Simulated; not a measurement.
# C2H3Cl3Sn: one molecule under many settings

Aim: run C2H3Cl3Sn under a spread of inputs, and see what each costs and gives.

Method: the settings change from run to run; program: unnamed code, Gaussian basis.

### 1 The relaxed structure

The geometry comes from an earlier relaxation with PBE0-D4 in a triple-zeta def2 set; it is a stationary point, not always the lowest conformer. Sn takes a core potential in def2 sets; no spin-orbit term is included.

SMILES `C=[CH][Sn]([Cl])([Cl])[Cl]`, 9 atoms, charge 0, spin multiplicity 1.

Atoms are counted from 1 here; the program's logs count them from 0.

Bond lengths: C1–C2 1.325 Å, C1–H7 1.086 Å, C1–H8 1.087 Å, C2–Sn3 2.102 Å, C2–H9 1.085 Å, Sn3–Cl4 2.307 Å, Sn3–Cl5 2.310 Å, Sn3–Cl6 2.307 Å. Angles: C2–C1–H7 122.5°, C2–C1–H8 121.0°, H7–C1–H8 116.4°, C1–C2–Sn3 120.5°, C1–C2–H9 122.0°, Sn3–C2–H9 117.5°, C2–Sn3–Cl4 113.2°, C2–Sn3–Cl5 109.2°, C2–Sn3–Cl6 113.2°, Cl4–Sn3–Cl5 107.5°, Cl4–Sn3–Cl6 105.8°, Cl5–Sn3–Cl6 107.5°.

### 2 revPBE/x2c-TZVPPall

Set apart from the defaults: D4 dispersion.

Contents of in.yaml:

```yaml
crystal:
  periodic: [false, false, false]
  atoms:
    - {symbol: C, position_ang: [0.187787, -1.689751, 0.296106]}
    - {symbol: C, position_ang: [-0.373435, -0.554101, 0.683342]}
    - {symbol: Sn, position_ang: [-0.009468, 1.229300, -0.368187]}
    - {symbol: Cl, position_ang: [-1.922004, 2.171281, -1.250069]}
    - {symbol: Cl, position_ang: [1.426223, 0.797077, -2.125337]}
    - {symbol: Cl, position_ang: [0.958405, 2.870389, 0.932870]}
    - {symbol: H, position_ang: [0.848004, -1.751457, -0.563576]}
    - {symbol: H, position_ang: [0.005108, -2.616595, 0.833506]}
    - {symbol: H, position_ang: [-1.032120, -0.502542, 1.544446]}
basis:
  gaussian: {orbitals: x2c-TZVPPall}
hamiltonian: {xc: {name: revPBE}, dispersion: d4}
```

The run is started by

```bash
$ dft run in.yaml --threads 4 --pin off --events-out ev --progress --plain --max-ram 11315MiB
```

The program printed:

```text
Functional definition: revPBE
  name "revPBE"
  cite "Zhang & Yang, Phys. Rev. Lett. 80, 890 (1998) doi:10.1103/PhysRevLett.80.890"
  cite "Perdew, Burke & Ernzerhof, Phys. Rev. Lett. 77, 3865 (1996) doi:10.1103/PhysRevLett.77.3865"
  parameter kappa = 1.245
  parameter beta = 0.06672455060314922
  exchange = pbe_x(kappa = kappa, mu = beta*pi^2/3)
  correlation = pbe_c(beta = beta)
1996 factors; their error is unknown
mean field evaluation 1: about -207865.9707 eV, gradient 6.4e1 eV
mean field evaluation 2: about -207830.7227 eV, gradient 1.2e2 eV
mean field evaluation 4: about -207875.9170 eV, gradient 1.1e1 eV
mean field evaluation 8: about -207876.1632 eV, gradient 1.6e-1 eV
mean field evaluation 16: about -207876.1408 eV, gradient 5.8e-4 eV
mean field -207876.14082738 eV, -7639.3072718971 hartree, gradient 6.3e-5 eV, S^2 0.000000; 0 other end points of the search recorded, 0 dependent functions left out
reference -207876.14087982 eV, -7639.3072738243 hartree; 58, 58 occupied and 232, 232 virtual orbitals, 1996 factors
Total energy: -207876.90469529 eV, -7639.3353435251 hartree
Relativity: scalar
```

It took 3.7 s on 4 threads of Arm Neoverse V2, shared host; peak memory 0.54 GiB.

### 3 PBEsol/x2c-TZVPPall

This run has a grid of angular degree 11.

Edit in.yaml of step 2 so:

```diff
@@ -13,3 +13,4 @@
 basis:
-  gaussian: {orbitals: x2c-TZVPPall}
-hamiltonian: {xc: {name: revPBE}, dispersion: d4}
+  gaussian: {orbitals: x2c-TZVPPall, final_grid: {core_spheres: 5, valence_spheres: 4, degree: 11}}
+hamiltonian: {xc: {name: PBEsol}}
+output: {forces: true}
```

Launched as before.

The program printed (excerpt; [...] marks lines left out):

```text
Functional definition: PBEsol
  name "PBEsol"
  cite "Perdew et al., Phys. Rev. Lett. 100, 136406 (2008) doi:10.1103/PhysRevLett.100.136406"
  cite "Perdew, Burke & Ernzerhof, Phys. Rev. Lett. 77, 3865 (1996) doi:10.1103/PhysRevLett.77.3865"
  parent pbesol
[...]
1996 factors; their error is unknown
[...]
mean field -207715.51612674 eV, -7633.4044230240 hartree, gradient 5.9e-5 eV, S^2 0.000000; 0 other end points of the search recorded, 0 dependent functions left out
[...]
reference -207715.51618773 eV, -7633.4044252653 hartree; 58, 58 occupied and 232, 232 virtual orbitals, 1996 factors
Total energy: -207715.51618773 eV, -7633.4044252653 hartree
Relativity: scalar
Atom 0 at     0.187787    -1.689751     0.296106 Å, force     0.086648    -0.073806    -0.089465 eV/Å
Atom 1 at    -0.373435    -0.554101     0.683342 Å, force    -0.004286     0.067885    -0.016381 eV/Å
Atom 2 at    -0.009468     1.229300    -0.368187 Å, force    -0.092683     0.426515    -0.004076 eV/Å
Atom 3 at    -1.922004     2.171281    -1.250069 Å, force    -0.163838    -0.048239    -0.115958 eV/Å
Atom 4 at     1.426223     0.797077    -2.125337 Å, force     0.081759    -0.189795    -0.056308 eV/Å
Atom 5 at     0.958405     2.870389     0.932870 Å, force     0.153062     0.032718     0.134701 eV/Å
Atom 6 at     0.848004    -1.751457    -0.563576 Å, force     0.183035     0.065533    -0.267788 eV/Å
Atom 7 at     0.005108    -2.616595     0.833506 Å, force    -0.072562    -0.298337     0.190335 eV/Å
Atom 8 at    -1.032120    -0.502542     1.544446 Å, force    -0.171136     0.017527     0.224941 eV/Å
Dipole moment:    -0.089989    -0.627216     0.319354 e Å
```

Wall time 3.6 s (4 threads of Arm Neoverse V2, shared host); peak memory 0.54 GiB.

Largest force 0.436 eV/Å, dipole 3.41 D.

### 4 PBEsol/def2-mTZVPP

Set apart from the defaults: density fitting with def2-universal-jkfit, relativity set to none, the search for lower states set to off.

Edit in.yaml of step 3 so:

```diff
@@ -13,4 +13,4 @@
 basis:
-  gaussian: {orbitals: x2c-TZVPPall, final_grid: {core_spheres: 5, valence_spheres: 4, degree: 11}}
-hamiltonian: {xc: {name: PBEsol}}
-output: {forces: true}
+  gaussian: {orbitals: def2-mTZVPP, fitting: {mean_field: def2-universal-jkfit}}
+hamiltonian: {xc: {name: PBEsol}, pseudopotentials: {relativity: none}}
+scf: {lower_state_search: off}
```

Launched as before.

The program printed (excerpt; [...] marks lines left out):

```text
Functional definition: PBEsol
  name "PBEsol"
  cite "Perdew et al., Phys. Rev. Lett. 100, 136406 (2008) doi:10.1103/PhysRevLett.100.136406"
  cite "Perdew, Burke & Ernzerhof, Phys. Rev. Lett. 77, 3865 (1996) doi:10.1103/PhysRevLett.77.3865"
  parent pbesol
[...]
806 factors; integrals over basis functions are off by at most 4.3e-1 eV
[...]
mean field -45437.22695842 eV, -1669.7872922632 hartree, gradient 3.1e-6 eV, S^2 0.000000; 0 other end points of the search recorded, 0 dependent functions left out
reference -45437.22700469 eV, -1669.7872939637 hartree; 44, 44 occupied and 126, 126 virtual orbitals, 806 factors
Total energy: -45437.22700469 eV, -1669.7872939637 hartree
Checks for a lower state left out: stability, starts, cluster_reference, orbital_swaps, neighbouring_geometries, increment
```

It took 0.95 s on 4 threads of Arm Neoverse V2, shared host.

### 5 PBE/def2-TZVP

Options: D3(BJ) with three-body dispersion, relativity set to scalar.

Edit in.yaml of step 4 so:

```diff
@@ -13,4 +13,3 @@
 basis:
-  gaussian: {orbitals: def2-mTZVPP, fitting: {mean_field: def2-universal-jkfit}}
-hamiltonian: {xc: {name: PBEsol}, pseudopotentials: {relativity: none}}
-scf: {lower_state_search: off}
+  gaussian: {orbitals: def2-TZVP}
+hamiltonian: {xc: {name: PBE}, dispersion: d3bjatm, pseudopotentials: {relativity: scalar}}
```

The command is unchanged.

The program printed:

```text
Functional definition: PBE
  name "PBE"
  cite "Perdew, Burke & Ernzerhof, Phys. Rev. Lett. 77, 3865 (1996) doi:10.1103/PhysRevLett.77.3865"
  parent pbe
  parameter kappa = 0.804
  parameter beta = 0.06672455060314922
  exchange = pbe_x(kappa = kappa, mu = beta*pi^2/3)
  correlation = pbe_c(beta = beta)
1648 factors; their error is unknown
mean field evaluation 1: about -45601.6691 eV, gradient 6.6e1 eV
mean field evaluation 2: about -45563.9286 eV, gradient 1.3e2 eV
mean field evaluation 4: about -45612.0211 eV, gradient 1.2e1 eV
mean field evaluation 8: about -45612.3392 eV, gradient 1.7e-1 eV
mean field evaluation 16: about -45612.3220 eV, gradient 3.8e-4 eV
mean field -45612.32197749 eV, -1676.2219155305 hartree, gradient 2.8e-5 eV, S^2 0.000000; 0 other end points of the search recorded, 0 dependent functions left out
reference -45612.32202595 eV, -1676.2219173115 hartree; 44, 44 occupied and 197, 197 virtual orbitals, 1648 factors
Total energy: -45612.62671529 eV, -1676.2331144380 hartree
Relativity: scalar
```

It took 3 s on 4 threads of Arm Neoverse V2, shared host; peak memory 0.38 GiB.

### 6 RPA/def2-mTZVP

Set apart from the defaults: charge -1, multiplicity 2, atoms shaken by 0.15 Å, a grid of angular degree 47, correlated electrons set to outside_noble_gas, high accuracy.

Contents of in.yaml:

```yaml
crystal:
  periodic: [false, false, false]
  atoms:
    - {symbol: C, position_ang: [0.246318, -1.743515, 0.163573]}
    - {symbol: C, position_ang: [-0.454375, -0.273741, 0.814457]}
    - {symbol: Sn, position_ang: [0.034040, 1.333147, -0.306052]}
    - {symbol: Cl, position_ang: [-2.060327, 2.360033, -1.110576]}
    - {symbol: Cl, position_ang: [1.269255, 0.643621, -2.027189]}
    - {symbol: Cl, position_ang: [1.323079, 2.816465, 0.714237]}
    - {symbol: H, position_ang: [0.721692, -2.007211, -0.602475]}
    - {symbol: H, position_ang: [0.006718, -2.870241, 0.610597]}
    - {symbol: H, position_ang: [-1.092313, -0.495844, 1.374858]}
basis:
  gaussian: {orbitals: def2-mTZVP, final_grid: {core_spheres: 20, valence_spheres: 16, degree: 47}}
total_charge: -1
magnetization: {spin_polarized: true, initial_magnetization: 1}
hamiltonian: {xc: {name: HF}}
correlation: {method: rpa, electrons: outside_noble_gas}
accuracy: high
```

Launched as before.

The program printed:

```text
Functional definition: HF
  name "HF"
  cite "Fock, Z. Phys. 61, 126 (1930) doi:10.1007/BF01340294"
  parent pbe
  exchange = exact_x
  correlation = 0
2984 factors; integrals over basis functions are off by at most 4.5e-8 eV
mean field evaluation 1: about -45420.2677 eV, gradient 2.4e1 eV
mean field evaluation 2: about -45420.4641 eV, gradient 2.4e1 eV
mean field evaluation 4: about -45424.2348 eV, gradient 2.8e0 eV
mean field evaluation 8: about -45424.4596 eV, gradient 5.6e-1 eV
mean field evaluation 16: about -45424.4831 eV, gradient 2.7e-8 eV
mean field evaluation 32: about -45423.5931 eV, gradient 3.2e0 eV
mean field -45424.48310525 eV, -1669.3189642976 hartree, gradient 2.2e-8 eV, S^2 0.781513; 5 other end points of the search recorded, 0 dependent functions left out
26 core orbitals not correlated: weight in the atoms' cores, before any rotation towards them, 0.980 or more for the frozen orbitals, at most 0.018 for the correlated occupied ones
reference -45424.48310525 eV, -1669.3189642976 hartree; 19, 18 occupied and 104, 105 virtual orbitals, 2984 factors
Total energy: -45447.81520819 eV, -1670.1764032653 hartree
```

Wall time 17 s (4 threads of Arm Neoverse V2, shared host); peak memory 1 GiB.

⟨S²⟩ 0.782.

### 7 HF/ANO-RCC-VTZP

Set apart from the defaults: charge -1, multiplicity 2.

Contents of in.yaml:

```yaml
crystal:
  periodic: [false, false, false]
  atoms:
    - {symbol: C, position_ang: [0.187787, -1.689751, 0.296106]}
    - {symbol: C, position_ang: [-0.373435, -0.554101, 0.683342]}
    - {symbol: Sn, position_ang: [-0.009468, 1.229300, -0.368187]}
    - {symbol: Cl, position_ang: [-1.922004, 2.171281, -1.250069]}
    - {symbol: Cl, position_ang: [1.426223, 0.797077, -2.125337]}
    - {symbol: Cl, position_ang: [0.958405, 2.870389, 0.932870]}
    - {symbol: H, position_ang: [0.848004, -1.751457, -0.563576]}
    - {symbol: H, position_ang: [0.005108, -2.616595, 0.833506]}
    - {symbol: H, position_ang: [-1.032120, -0.502542, 1.544446]}
basis:
  gaussian: {orbitals: ANO-RCC-VTZP}
total_charge: -1
magnetization: {spin_polarized: true, initial_magnetization: 1}
hamiltonian: {xc: {name: HF}}
```

Same command.

The program printed (excerpt; [...] marks lines left out):

```text
Functional definition: HF
  name "HF"
  cite "Fock, Z. Phys. 61, 126 (1930) doi:10.1007/BF01340294"
  parent pbe
[...]
3001 factors; their error is unknown
[...]
mean field -207736.25141288 eV, -7634.1664307350 hartree, gradient 2.0e-6 eV, S^2 0.817208; 5 other end points of the search recorded, 0 dependent functions left out
reference -207736.25141288 eV, -7634.1664307350 hartree; 59, 58 occupied and 213, 214 virtual orbitals, 3001 factors
Total energy: -207736.25141288 eV, -7634.1664307350 hartree
Relativity: scalar
```

Run time: 3.3 min. Hardware: 4 threads of Arm Neoverse V2, shared host; peak memory 3.3 GiB.

⟨S²⟩ 0.817.

### 8 SVWN5/def2-SVPD

Edit in.yaml of step 7 so:

```diff
@@ -13,5 +13,4 @@
 basis:
-  gaussian: {orbitals: ANO-RCC-VTZP}
-total_charge: -1
-magnetization: {spin_polarized: true, initial_magnetization: 1}
-hamiltonian: {xc: {name: HF}}
+  gaussian: {orbitals: def2-SVPD}
+hamiltonian: {xc: {name: SVWN5}}
+output: {forces: true}
```

The command is unchanged.

The program printed (excerpt; [...] marks lines left out):

```text
Functional definition: SVWN5
  name "SVWN5"
  cite "Dirac, Proc. Camb. Phil. Soc. 26, 376 (1930) doi:10.1017/S0305004100016108"
  cite "Slater, Phys. Rev. 81, 385 (1951) doi:10.1103/PhysRev.81.385"
  cite "Vosko, Wilk & Nusair, Can. J. Phys. 58, 1200 (1980) doi:10.1139/p80-159"
[...]
1711 factors; their error is unknown
[...]
mean field -45362.68417246 eV, -1667.0478954060 hartree, gradient 2.3e-5 eV, S^2 0.000000; 0 other end points of the search recorded, 0 dependent functions left out
[...]
reference -45362.68422556 eV, -1667.0478973577 hartree; 44, 44 occupied and 133, 133 virtual orbitals, 1711 factors
Total energy: -45362.68422556 eV, -1667.0478973577 hartree
Atom 0 at     0.187787    -1.689751     0.296106 Å, force     0.002968     0.108828    -0.037928 eV/Å
Atom 1 at    -0.373435    -0.554101     0.683342 Å, force     0.124722     0.299053    -0.261257 eV/Å
Atom 2 at    -0.009468     1.229300    -0.368187 Å, force    -0.107188    -0.411333     0.273520 eV/Å
Atom 3 at    -1.922004     2.171281    -1.250069 Å, force    -0.375772     0.198219    -0.180119 eV/Å
Atom 4 at     1.426223     0.797077    -2.125337 Å, force     0.270090    -0.124173    -0.317532 eV/Å
Atom 5 at     0.958405     2.870389     0.932870 Å, force     0.192900     0.336168     0.250765 eV/Å
Atom 6 at     0.848004    -1.751457    -0.563576 Å, force     0.411241    -0.011387    -0.543689 eV/Å
Atom 7 at     0.005108    -2.616595     0.833506 Å, force    -0.123405    -0.507681     0.325577 eV/Å
Atom 8 at    -1.032120    -0.502542     1.544446 Å, force    -0.395555     0.112307     0.490661 eV/Å
Dipole moment:    -0.093056    -0.670287     0.337046 e Å
```

It took 1.4 s on 4 threads of Arm Neoverse V2, shared host; peak memory 0.29 GiB.

Largest force 0.682 eV/Å, dipole 3.63 D.

### 9 All runs side by side

```tsv
level	charge	multiplicity	geometry	functions	energy (eV)	time
revPBE/x2c-TZVPPall	0	1	relaxed	290	-207876.905	3.7 s
PBEsol/x2c-TZVPPall	0	1	relaxed	290	-207715.516	3.6 s
PBEsol/def2-mTZVPP	0	1	relaxed	170	-45437.227	0.95 s
PBE/def2-TZVP	0	1	relaxed	241	-45612.627	3 s
RPA/def2-mTZVP	-1	2	shaken	149	-45447.815	17 s
HF/ANO-RCC-VTZP	-1	2	relaxed	272	-207736.251	3.3 min
SVWN5/def2-SVPD	0	1	relaxed	177	-45362.684	1.4 s
```

### 10 Outcome

| quantity | value |
| --- | --- |
| runs | 7 |
| quickest | PBEsol/def2-mTZVPP, 0.95 s |
| slowest | HF/ANO-RCC-VTZP, 3.3 min |
| spread of total energies, same state and geometry | 162514.2 eV |
| dipole, same state and geometry | 3.41 to 3.63 D |

Run time spans a factor of 207, from PBEsol/def2-mTZVPP to HF/ANO-RCC-VTZP. The jobs differ in tasks and options as well as level. The totals spread over 162514 eV; they can't be compared across methods or bases. Some of these runs are scalar-relativistic and others not, which shifts the totals of all-electron atoms past neon by several eV an atom and more; core potentials, where a basis has them, take the core out of the total altogether. At the PBE0-D4/def2-TZVP geometry and in the same state, the sound runs without point charges leave forces up to 0.68 eV/Å (SVWN5/def2-SVPD).
